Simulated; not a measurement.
**CsBa3: the effect of target pressure**

The system is CsBa3.

```
CELL_PARAMETERS angstrom
0.00000 5.22128 5.22128
5.22128 0.00000 5.22128
5.22128 5.22128 0.00000
ATOMIC_POSITIONS crystal
Ba 0.50000 0.50000 0.50000
Ba 0.75000 0.75000 0.75000
Ba 0.25000 0.25000 0.25000
Cs 0.00000 0.00000 0.00000
```

The cell comes from a database or a generator and needn't be the stable form of this composition.

Alike in all runs:

| Property | Result |
| --- | --- |
| Program | unnamed code |
| Task | relaxation of cell and atoms |
| Functional | PBEsol |
| Potentials or basis | built-in PAW |
| Cutoff | 420 eV (not typed: the program's choice for these potentials) |
| k mesh | 5 × 5 × 5 |
| Occupations | fermi-dirac, width 0.05 eV |
| Spin | no spin polarisation |

Each run relaxes the cell or the atoms first.

| target pressure | relaxed volume (Å³/atom) |
| --- | --- |
| 0 GPa | 64.82 |
| 2 GPa | 51.49 |
| 5 GPa | 40.63 |
| 10 GPa | ? |
| 20 GPa | 26.72 |
| 30 GPa | 23.80 |

Problem. What does the run with target pressure 10 GPa give?

Solution. Relaxed volume 33.74 Å³/atom.

Worked out: A parabola through the other rows of the relaxed volume, of slope -1.84 Å³/atom per GPa there, gives 34.58 Å³/atom, against the run's 33.74.

Caveats: the plane-wave basis is chosen anew once the cell has moved, so the energies of steps on either side of that aren't comparable; the PAW data sets come from PBE, with cores solved anew for the run's functional, which leaves a small shift of forces and pressure; the volume moved by over 15 % (some runs).

Run times: 6 timed runs behind this (PBEsol cell relaxation; inputs of 4 atoms) needed 12 to 31 s of wall time each (median 23 s), on 2 threads of Arm Neoverse V1. Launch command: `dft run input.yaml --threads 2 --pin off --max-ram 5632MiB --backend cpu --events-out ev --progress --plain --runs-dir out`. The hosts were shared with other jobs. The program was a development build.
